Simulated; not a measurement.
# LaMg3: response to strain

LaMg3 is deformed so: zz strain of +2 %. What stress and forces result, by LAPW, PAW and all-electron datasets made for the crystal?

Program: an electronic-structure code. Level of theory: DFT LDA, scalar-relativistic. These are calculated values, not measurements.

## 1. Starting point

It takes space group Fm-3m (No. 225, cubic). Conventional cell: a = 7.493 Å, b = 7.493 Å, c = 7.493 Å, α = 90.00°, β = 90.00°, γ = 90.00°. Around La (site symmetry m-3m) lie 8 Mg at 3.24 Å. Mg (site symmetry m-3m) is surrounded by 8 Mg at 3.24 Å. Mg (site symmetry -43m) has 4 La at 3.24 Å and 4 Mg at 3.24 Å in its first shell of neighbours.

As a file:

```
CELL_PARAMETERS angstrom
0.00000 3.74650 3.74650
3.74650 0.00000 3.74650
3.74650 3.74650 0.00000
ATOMIC_POSITIONS crystal
La 0.00000 0.00000 0.00000
Mg 0.50000 0.50000 0.50000
Mg 0.25000 0.25000 0.25000
Mg 0.75000 0.75000 0.75000
```

Atoms are numbered in the order of the input: La1, Mg2, Mg3, Mg4.

## 2. The deformed structure

Space group Fm-3m before, I4/mmm after.

## 3. All-electron LAPW

The input, input.yaml:

```yaml
crystal:
  lattice:
    - [0.0, 3.7465, 3.82143]
    - [3.7465, 0.0, 3.82143]
    - [3.7465, 3.7465, 0.0]
  atoms:
    - { symbol: La, position: [0.0, 0.0, 0.0] }
    - { symbol: Mg, position: [0.5, 0.5, 0.5] }
    - { symbol: Mg, position: [0.25, 0.25, 0.25] }
    - { symbol: Mg, position: [0.75, 0.75, 0.75] }
kpoints:
  mp_grid: { grid: [9, 9, 9] }
  band_path:
    path:
      - [0.0, 0.0, 0.0]
      - [0.0, 0.5, 0.5]
      - [0.25, 0.75, 0.5]
      - [0.0, 0.5, 0.0]
      - [0.0, 0.0, 0.0]
      - [0.5, 0.5, 0.0]
      - [0.3701460977, 0.6298539023, 0.0]
      - [-0.3701460977, 0.3701460977, 0.0]
      - [0.0, 0.0, 0.0]
    npoints: 5
scf:
  occupations: { method: fermi_dirac, width: 0.03 }
hamiltonian:
  xc: lda
  pseudopotentials: { kind: all_electron, lapw: { basis_error: 0.0005 } }
output:
  forces: true
  stress: true
  eigenvalues: true
```

The run is started by

```
> dft run input.yaml --threads 1 --pin off --max-ram 4096MiB --backend cpu --events-out ev --progress --plain --runs-dir out
```

Log (excerpt; [...] marks lines left out):

```text
LAPW: plane waves up to 6.146 Å⁻¹, error target 5.0e-4 eV per atom; small_component_spin mean_spin; Mg in spheres of 1.491 Å, 10 of its electrons in bands, Dirac shells []; La in spheres of 1.776 Å, 27 of its electrons in bands, Dirac shells []
[...]
Pseudopotentials: kind: all_electron
Pseudopotential: La, LAPW, valence charge 27, Koelling and Harmon's equation, gaussian nucleus
Pseudopotential: Mg, LAPW, valence charge 10, Koelling and Harmon's equation, gaussian nucleus
Functional definition: SPW92
[...]
Crystal: 4 atoms, lattice volume = 107.277 Å³
Basis set: ecut = 143.92734244304594 eV, 411 PW (Γ), exchange–correlation at level 2
Bands: 35, of which v1, the nominal top of the filled ones, is band 29 counted from 1 (28 counted from 0)
Symmetry: 16 space group operations
Space group: I4/mmm (ITA 139), of the structure as read, at distance tolerance 4.8e-5 Å
k-points: 75 of 729
[...]
SCF iter   1: F=—  HF=-247222.789166 eV  |F-HF|=—  |Δ(HF+E_count)|=         —  Δρ=1.24e-2  dr2=4.34e-1  ethr=7.60e-4  ⟨swp⟩=2.0  Hψ=17686  notcnv=0
[...]
SCF iter  10: F=-247222.577265 eV  HF=-247222.577265 eV  |F-HF|=1.29e-8  |Δ(HF+E_count)|=   2.74e-8  Δρ=2.39e-6  dr2=1.53e-8  ethr=1.15e-10  ⟨swp⟩=2.9  Hψ=8136  notcnv=0
[...]
NSCF: frozen V_eff on 41 k-points
SCF converged after 10 iterations
Free energy (F): -247222.577265 eV
[...]
E sigma→0 (E₀):  -247222.572444 eV
Entropy (-TS):   -0.009643 eV (-2.411 meV/atom)
Fermi energy:    7.938602 eV
[...]
--- Forces (eV/Å), atoms counted from 1 ---
  atom   1  La     0.00000000    -0.00000000     0.00000000
  atom   2  Mg    -0.00000000     0.00000000    -0.00000000
  atom   3  Mg    -0.00000000     0.00000000    -0.00000000
  atom   4  Mg     0.00000000     0.00000000     0.00000000
[...]
--- Stress (GPa, compression-positive) ---
       -2.814588       0.000000      -0.000000
        0.000000      -2.814588      -0.000000
       -0.000000      -0.000000      -3.310421
  P = ⅓ Tr σ = -2.9799 GPa (-29.799 kbar)
--- Band table (eV; the first three rows and the last of 75) ---
[...]
```

Run time: 51 s. Hardware: 1 thread of AMD EPYC 7R43 (Zen 3), shared host; peak memory 0.53 GiB.

Result: pressure -2.98 GPa; no gap.

## 4. Frozen-core PAW

The input, input.yaml:

```yaml
crystal:
  lattice:
    - [0.0, 3.7465, 3.82143]
    - [3.7465, 0.0, 3.82143]
    - [3.7465, 3.7465, 0.0]
  atoms:
    - { symbol: La, position: [0.0, 0.0, 0.0] }
    - { symbol: Mg, position: [0.5, 0.5, 0.5] }
    - { symbol: Mg, position: [0.25, 0.25, 0.25] }
    - { symbol: Mg, position: [0.75, 0.75, 0.75] }
kpoints:
  mp_grid: { grid: [9, 9, 9] }
scf:
  occupations: { method: fermi_dirac, width: 0.03 }
hamiltonian:
  xc: lda
  pseudopotentials: { kind: paw }
output:
  forces: true
  stress: true
  eigenvalues: true
  efg: { contact_densities: true }
  write_density: true
  write_potential: true
  elf: true
  volumetric_format: npy
```

The run is started by

```
> dft run input.yaml --threads 1 --pin off --max-ram 4096MiB --backend cpu --events-out ev --progress --plain --runs-dir out
```

Log:

```text
La: output.efg is read without spin–orbit coupling, which moves field gradients at and beside such atoms by some per cent and up to a factor of two; PAW files take it under magnetization.noncollinear and magnetization.spin_orbit
Engine: dft
Pseudopotentials: kind: paw
Pseudopotential: La, paw, valence charge 11, recommended cutoff 420 eV (normal)
Pseudopotential: Mg, paw, valence charge 10, recommended cutoff 420 eV (normal)
[... 1 set-up line as earlier in the session ...]
  exchange = slater_x
  correlation = pw_c
Crystal: 4 atoms, lattice volume = 107.277 Å³
Basis set: ecut = 420 eV, 2093 PW (Γ)
Bands: 25, of which v1, the nominal top of the filled ones, is band 21 counted from 1 (20 counted from 0)
[... 2 set-up lines as earlier in the session ...]
k-points: 75 of 729
Non-local potential: La, projectors of the file, l = 0: 3, l = 1: 2, l = 2: 2, l = 3: 3
Non-local potential: Mg, projectors of the file, l = 0: 3, l = 1: 2, l = 2: 1
PAW form: soft (Blöchl's): semilocal exchange-correlation on the pseudo side does not see the compensation charge
PAW frozen core: La, regenerated for the run's functional, and the local potential with it (the file was generated under x = pbe(κ = 0.804, μ = 0.2195149727645171), c = pbe(β = 0.06672455060314922))
PAW frozen core: Mg, regenerated for the run's functional, and the local potential with it (the file was generated under x = pbe(κ = 0.804, μ = 0.2195149727645171), c = pbe(β = 0.06672455060314922))
PAW one-centre angular grid: La, 590 points (default); XC on 64 Gauss nodes
PAW one-centre angular grid: Mg, 110 points (default); XC on 64 Gauss nodes
Initial density: superposition of atomic densities (neutral atoms: chi_scale 0, normalization atom), corrected by the library's trained network
Initial wavefunctions: pseudopotential atomic-orbital guess
Functional: x = slater, c = lda
SCF iter   1: F=—  HF=-11781.383289 eV  |F-HF|=—  |Δ(HF+E_count)|=         —  Δρ=5.87e-3  dr2=1.76e-2  ethr=1.77e-3  ⟨swp⟩=5.5  Hψ=7459  notcnv=0
preconditioner: auto → Kerker (q_TF=auto, 2.324 Å⁻¹)  [metal: Δε(μ)=0.022 eV  Ē_g=3.079 eV  σ=0.030 eV  W_gap=0.18  n_scr=14 (ndim 8)  ℏωp=10.8 eV  f_vac=0.000  D(μ)=3.45/eV (n_scr^D=26)]
SCF iter   2: F=—  HF=-11781.370465 eV  |F-HF|=—  |Δ(HF+E_count)|=   1.28e-2  Δρ=2.23e-3  dr2=2.87e-3  ethr=4.30e-5  ⟨swp⟩=3.0  Hψ=4639  notcnv=0
SCF iter   3: F=—  HF=-11781.369505 eV  |F-HF|=—  |Δ(HF+E_count)|=   9.61e-4  Δρ=6.24e-4  dr2=4.91e-4  ethr=7.01e-6  ⟨swp⟩=3.4  Hψ=3991  notcnv=0
SCF iter   4: F=—  HF=-11781.369468 eV  |F-HF|=—  |Δ(HF+E_count)|=   3.63e-5  Δρ=1.30e-4  dr2=2.21e-5  ethr=1.20e-6  ⟨swp⟩=2.0  Hψ=2197  notcnv=0
SCF iter   5: F=—  HF=-11781.369462 eV  |F-HF|=—  |Δ(HF+E_count)|=   6.38e-6  Δρ=3.43e-5  dr2=1.88e-6  ethr=5.39e-8  ⟨swp⟩=2.0  Hψ=2534  notcnv=0
SCF iter   6: F=—  HF=-11781.369462 eV  |F-HF|=—  |Δ(HF+E_count)|=   3.43e-7  Δρ=1.26e-5  dr2=2.57e-7  ethr=4.60e-9  ⟨swp⟩=2.0  Hψ=2462  notcnv=0
SCF iter   7: F=-11781.369462 eV  HF=-11781.369462 eV  |F-HF|=4.58e-10  |Δ(HF+E_count)|=   4.10e-8  Δρ=1.29e-6  dr2=1.73e-9  ethr=2.44e-10  ⟨swp⟩=11.2  Hψ=13394  notcnv=0
SCF 1 converged in 7 iterations: F = -11781.369462 eV  dr2 = 1.73e-9
SCF converged after 7 iterations
Free energy (F): -11781.369462 eV
Harris-Foulkes:  -11781.369462 eV  (|F-HF|=4.58e-10)
Internal energy: -11781.359805 eV  (E = F + TS)
E sigma→0 (E₀):  -11781.364633 eV
Entropy (-TS):   -0.009657 eV (-2.414 meV/atom)
Fermi energy:    7.054530 eV
--- Per-component energies (eV) ---
  E_band       = -1109.589083
  E_kinetic    = 417.234138
  E_local      = -5265.639974  (includes V_loc(G=0)·N_el)
  E_nonlocal   = 388.474680
  E_hartree    = 1880.074928
  E_xc         = -222.304371
  E_vxc        = -256.548294  (∫ρ·V_xc dr)
  E_paw        = -6057.593711  (= ΣΔE_a)
  E_vpaw       = -153.258122  (= ΣTr[D̂ρ^β])
  E_aug_tail   = 0.000001  (compensation charges beyond the density's cutoff)
  E_ewald      = -2922.379650
  E_core_change = 0.774154  (= ΣΔE_core)
  E_smearing   = -0.009657  (= −TS)
  E_closure    = 0.000000  (closes the sum)
  Σ components = -11781.369462   (vs F -11781.369462, Δ=0.00e0)
--- Forces (eV/Å), atoms counted from 1 ---
  atom   1  La     0.00000000     0.00000000     0.00000000
  atom   2  Mg     0.00000000    -0.00000000     0.00000000
  atom   3  Mg    -0.00000000     0.00000000     0.00000000
  atom   4  Mg     0.00000000     0.00000000    -0.00000000
  max |Σ_I F_I| component: 6.94e-18 eV/Å
--- Stress (GPa, compression-positive) ---
       -2.837401       0.000000      -0.000000
        0.000000      -2.837401      -0.000000
       -0.000000      -0.000000      -3.334222
  P = ⅓ Tr σ = -3.0030 GPa (-30.030 kbar)
--- PAW observables at the nuclei: V_zz in 10²¹ V/m², potentials from the cell's mean, atoms counted from 1 ---
  atom   1  La V_zz =    +0.956182   η = 0.0000   by run symmetry: allowed
            electrostatic potential = -9870.226903 V   contact ρ = 2238438.316177 e/Å³
  atom   2  Mg V_zz =    +0.050862   η = 0.0000   by run symmetry: allowed
            electrostatic potential = -1100.783839 V   contact ρ = 7717.041483 e/Å³
  atom   3  Mg V_zz =    -0.004765   η = 0.0000   by run symmetry: allowed
            electrostatic potential = -1100.964552 V   contact ρ = 7719.525115 e/Å³
  atom   4  Mg V_zz =    -0.004765   η = 0.0000   by run symmetry: allowed
            electrostatic potential = -1100.964552 V   contact ρ = 7719.525115 e/Å³
--- Band table (eV; the first three rows and the last of 75) ---
  k-point 0: bands = ["-68.0143", "-67.9632", "-67.9630", "-35.4388", "-35.4388", "-35.4385", "-35.3923", "-35.3923", "-35.3919", "-35.3899", "-35.3897", "-35.3897", "-25.9254", "-9.5937", "-9.5833", "-9.5833", "1.3621", "6.2703", "6.2718", "6.2718", "7.7505", "7.8027", "7.9018", "8.0889", "8.1412"]
  k-point 1: bands = ["-68.0143", "-67.9632", "-67.9630", "-35.4388", "-35.4388", "-35.4385", "-35.3923", "-35.3922", "-35.3918", "-35.3900", "-35.3898", "-35.3898", "-25.9252", "-9.5981", "-9.5880", "-9.5842", "1.4840", "5.9434", "6.3104", "6.3183", "7.5140", "7.5857", "7.8941", "8.1020", "8.3507"]
  k-point 2: bands = ["-68.0143", "-67.9632", "-67.9630", "-35.4389", "-35.4388", "-35.4385", "-35.3920", "-35.3919", "-35.3916", "-35.3904", "-35.3900", "-35.3900", "-25.9245", "-9.6154", "-9.5934", "-9.5866", "1.8364", "5.3015", "6.3301", "6.3667", "7.3638", "7.3942", "7.7225", "8.3281", "8.5206"]
  k-point 74: bands = ["-68.0143", "-67.9631", "-67.9630", "-35.4392", "-35.4392", "-35.4380", "-35.3924", "-35.3916", "-35.3916", "-35.3901", "-35.3901", "-35.3900", "-25.9224", "-9.6544", "-9.6086", "-9.6038", "3.6672", "4.2803", "4.7474", "6.5827", "6.7770", "8.2419", "8.3696", "8.5161", "8.5637"]
```

Wall time 19 s (1 thread of AMD EPYC 7R43 (Zen 3), shared host); peak memory 0.55 GiB.

Result: pressure -3.00 GPa; no gap; Vzz La1 0.96 (η = 0.00), Mg2 0.05 (η = 0.00), Mg3 0.00 (η = 0.00) (10²¹ V/m²).

The fields are shown in the conventional cell of this run's space group, carried over from its grid by interpolation.

Density in a lattice plane of the grid's cell (edges 5.30 and 7.64 Å, at 0.000 of the third edge), which holds La and Mg.

Ten even steps from ' ' (0.08 e/Å³) to '@' (28.23 e/Å³):
```
                                
                                
                                
              ..--..            
              ==@@==            
              ..==..            
                                
                                
--..                          ..
@@==                          ==
--..                          ..
                                
                                
              ..==..            
              ==@@==            
              ..--..            
                                
                                
                                
                                
```
Columns run along the first of these edges and rows up along the second, over one cell in 16 and 20 even steps from the bottom left corner. Atoms in the plane (fractional): La at (0.00, 0.00), Mg at (0.00, 0.50), Mg at (0.50, 0.75), Mg at (0.50, 0.25).

ELF in the same plane.

Ten even steps from ' ' (0.02) to '@' (0.82):
```
--##@@%%--..==**##**==..--%%@@##
@@@@@@==..::----::----::..==@@@@
**++--..::::  ......  ::::..--++
......::--....======....--::....
..::--++==  --==::==--  ==++--::
====++****....======....****++==
..::==####++..........++####==::
..    ==####++--::--++####==    
====..  ++##############++  ..==
..==--  ==##############==  --==
====..  ++##############++  ..==
..    ==####++--::--++####==    
..::==####++..........++####==::
====++****....======....****++==
..::--++==  --==::==--  ==++--::
......::--....======....--::....
**++--..::::  ......  ::::..--++
@@@@@@==..::----::----::..==@@@@
--##@@%%--..==**##**==..--%%@@##
  ::@@@@--..==**##**==..--@@@@::
```
Columns run along the first of these edges and rows up along the second, over one cell in 16 and 20 even steps from the bottom left corner. Atoms in the plane (fractional): La at (0.00, 0.00), Mg at (0.00, 0.50), Mg at (0.50, 0.75), Mg at (0.50, 0.25).

Both are smooth fields of the valence electrons: close to the nuclei they are not physical.

Outside the cores ELF peaks at 0.66 on the Mg–Mg line, 1.6 Å from Mg; 0.65 between the atoms, 1.9 Å from Mg.

## 5. All-electron PAW on datasets made for the crystal

input.yaml: that of step 4 with these lines changed.

```diff
@@ -16,3 +16,3 @@
   xc: lda
-  pseudopotentials: { kind: paw }
+  pseudopotentials: { kind: all_electron, datasets: crystal }
 output:
@@ -22,5 +22 @@
   efg: { contact_densities: true }
-  write_density: true
-  write_potential: true
-  elf: true
-  volumetric_format: npy
```

The run is started by

```
> dft run input.yaml --threads 1 --pin off --max-ram 4096MiB --backend cpu --events-out ev --progress --plain --runs-dir out
```

Log (excerpt; [...] marks lines left out):

```text
[...]
band count auto-derived: 21 (N_el = 17.0; filled up to band 9; 13 by the electrons, moments and atoms)
La: output.efg is read without spin–orbit coupling, which moves field gradients at and beside such atoms by some per cent and up to a factor of two; PAW files take it under magnetization.noncollinear and magnetization.spin_orbit
[...]
[... 1 set-up line as earlier in the session ...]
Pseudopotential: La, paw, valence charge 11, recommended cutoff 240 eV (normal), Koelling and Harmon's equation, gaussian nucleus
Pseudopotential: Mg, paw, valence charge 2, recommended cutoff 240 eV (normal), Koelling and Harmon's equation, gaussian nucleus
[... 1 set-up line as earlier in the session ...]
[...]
Crystal: 4 atoms, lattice volume = 107.277 Å³
Basis set: ecut = 240 eV, 909 PW (Γ)
Bands: 21, of which v1, the nominal top of the filled ones, is band 9 counted from 1 (8 counted from 0)
[... 1 set-up line as earlier in the session ...]
[...]
  P = ⅓ Tr σ = -2.9831 GPa (-29.831 kbar)
--- PAW observables at the nuclei: V_zz in 10²¹ V/m², potentials from the cell's mean, atoms counted from 1 ---
  atom   1  La V_zz =    +0.972879   η = 0.0000   by run symmetry: allowed
            electrostatic potential = -9865.443565 V   contact ρ = 2237951.524941 e/Å³
  atom   2  Mg V_zz =    +0.054907   η = 0.0000   by run symmetry: allowed
            electrostatic potential = -1098.837591 V   contact ρ = 7721.320174 e/Å³
  atom   3  Mg V_zz =    -0.006092   η = 0.0000   by run symmetry: allowed
            electrostatic potential = -1099.006794 V   contact ρ = 7723.799554 e/Å³
  atom   4  Mg V_zz =    -0.006092   η = 0.0000   by run symmetry: allowed
            electrostatic potential = -1099.006794 V   contact ρ = 7723.799554 e/Å³
--- Band table (eV; the first three rows and the last of 75) ---
  k-point 0: bands = ["-25.0369", "-8.7092", "-8.6988", "-8.6988", "2.2445", "7.1529", "7.1545", "7.1545", "8.6469", "8.6846", "8.7836", "8.9885", "9.0418", "9.0418", "9.5631", "9.5673", "9.5673", "10.6269", "10.6837"]
[...]
```

Run time: 30 s. Hardware: 1 thread of AMD EPYC 7R43 (Zen 3), shared host; peak memory 0.72 GiB.

Read from it: pressure -2.98 GPa; no gap; Vzz La1 0.97 (η = 0.00), Mg2 0.05 (η = 0.00), Mg3 -0.01 (η = 0.00) (10²¹ V/m²).

## 6. Side by side

Stress (GPa, compression positive):

```tsv
method	xx	yy	zz	yz	xz	xy
LAPW	-2.81	-2.81	-3.31	0.00	0.00	0.00
PAW	-2.84	-2.84	-3.33	0.00	0.00	0.00
crystal datasets	-2.82	-2.82	-3.31	0.00	0.00	0.00
```

```
          method  pressure (GPa)  Vzz La1 (10²¹ V/m²)  Vzz Mg2 (10²¹ V/m²)  Vzz Mg3 (10²¹ V/m²)  SCF cycles, by the record's count
            LAPW           -2.98                    –                    –                    –                                 10
             PAW           -3.00                 0.96                 0.05                 0.00                                  7
crystal datasets           -2.98                 0.97                 0.05                -0.01                                 10
```

## 7. Results

| quantity | value |
| --- | --- |
| pressure | LAPW -2.98, PAW -3.00, crystal datasets -2.98 GPa |
| largest shear or deviatoric stress (LAPW) | 0.33 GPa |

**Reading.** The largest part of the stress beyond the pressure is 0.33 GPa in size, in the zz component; the atoms are carried along and not relaxed. No run of the undeformed cell stands beside it, so pressure and stress hold what the given cell had before the change, as far as its symmetry allows. PAW: stress within 0.03 GPa of LAPW. Crystal datasets: stress within 0.01 GPa of LAPW. Spin-orbit coupling is left out, though the cell holds La; in elements this heavy it can shift bands and gaps by tenths of an eV.
